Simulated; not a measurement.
Sr2CaN2, space group P-3m1, a charge-density difference against the sublattices

Program: the Python package of the program (0.2.0).

Interactive session:
```pycon
>>> import dft
>>> import numpy as np
>>> VECTORS = np.array([
...     [3.802179, 0.0, 0.0],
...     [-1.90109, 3.292784, 0.0],
...     [0.0, 0.0, 9.525585],
... ])
>>> SITES = [
...     ("Sr", [2 / 3, 1 / 3, 0.217484]),
...     ("Sr", [1 / 3, 2 / 3, 0.782516]),
...     ("Ca", [0.0, 0.0, 0.5]),
...     ("N", [2 / 3, 1 / 3, 0.662739]),
...     ("N", [1 / 3, 2 / 3, 0.337261]),
... ]
>>> def on_lattice(cell):
...     crystal = dft.Crystal(lattice=dft.Lattice.of(cell))
...     for symbol, position in SITES:
...         crystal = crystal.atom(symbol, position)
...     return crystal
...
>>> # one cutoff and one grid for all runs, so that the fields can be subtracted
>>> def solve(crystal):
...     return (
...         crystal.calculation()
...         .functional("pbesol")
...         .occupations(dft.OccupationsMethod.FERMI_DIRAC)
...         .mixing("anderson")
...         .scf(extra_bands=8)
...         .basis(460, grid_basis="typed")
...         .kpoints(6, 6, 2)
...         .density()
...         .run(threads=1)
...     )
...
>>> whole = solve(on_lattice(VECTORS))
>>> difference = whole.density().channels[0].density_e_per_ang3.copy()
>>> binding = whole.report["free_energy_ev"]
>>> for element in ["Sr", "Ca", "N"]:
...     part = dft.Crystal(lattice=dft.Lattice.of(VECTORS))
...     for symbol, position in SITES:
...         if symbol == element:
...             part = part.atom(symbol, position)
...     alone = solve(part)
...     difference -= alone.density().channels[0].density_e_per_ang3
...     binding -= alone.report["free_energy_ev"]
...     print(f"{element} sublattice: {alone.report['n_electrons']:g} electrons, {alone.report['n_iterations']} iterations")
...
Sr sublattice: 20 electrons, 8 iterations
Ca sublattice: 10 electrons, 6 iterations
N sublattice: 10 electrons, 7 iterations
>>> voxel = abs(np.linalg.det(VECTORS)) / difference.size
>>> print(f"energy of the crystal less its unpolarised sublattices: {binding / len(SITES):.4f} eV/atom")
energy of the crystal less its unpolarised sublattices: -4.0675 eV/atom
>>> print(f"net charge of the difference {difference.sum() * voxel:.5f} e, charge rearranged {0.5 * np.abs(difference).sum() * voxel:.3f} e")
net charge of the difference -0.00000 e, charge rearranged 1.619 e
>>> print(f"extremes {difference.min():.4f} and {difference.max():.4f} e/A^3")
extremes -0.1209 and 0.1355 e/A^3
>>> for (symbol, position) in SITES:
...     index = tuple(int(round(p * n)) % n for p, n in zip(position, difference.shape))
...     print(f"  change of the pseudo-density at the grid point nearest {symbol}: {difference[index]:+.4f} e/A^3")
...
  change of the pseudo-density at the grid point nearest Sr: -0.0171 e/A^3
  change of the pseudo-density at the grid point nearest Sr: -0.0171 e/A^3
  change of the pseudo-density at the grid point nearest Ca: -0.0513 e/A^3
  change of the pseudo-density at the grid point nearest N: -0.1144 e/A^3
  change of the pseudo-density at the grid point nearest N: -0.1144 e/A^3
```

Caveats:
- The settings weren't tested for convergence.
- The mesh is modest for a metal, so energies can be off by several to tens of meV an atom and pressures by half a GPa or more; differences at equal mesh fare better.
- The fields are valence quantities on the plane-wave grid; their values near the nuclei depend on the potentials.
- The structure comes from a database of computed cells and needn't be a stable or known phase.
- Charge moved counts every rearrangement, bonding and polarisation too, and is no transfer between atoms; the bare sublattices are artificial references. Values near the nuclei depend on the potentials.
- The whole script took 7.4 s on 1 thread of Arm Neoverse V2, on a shared host, peak memory 0.42 GiB.
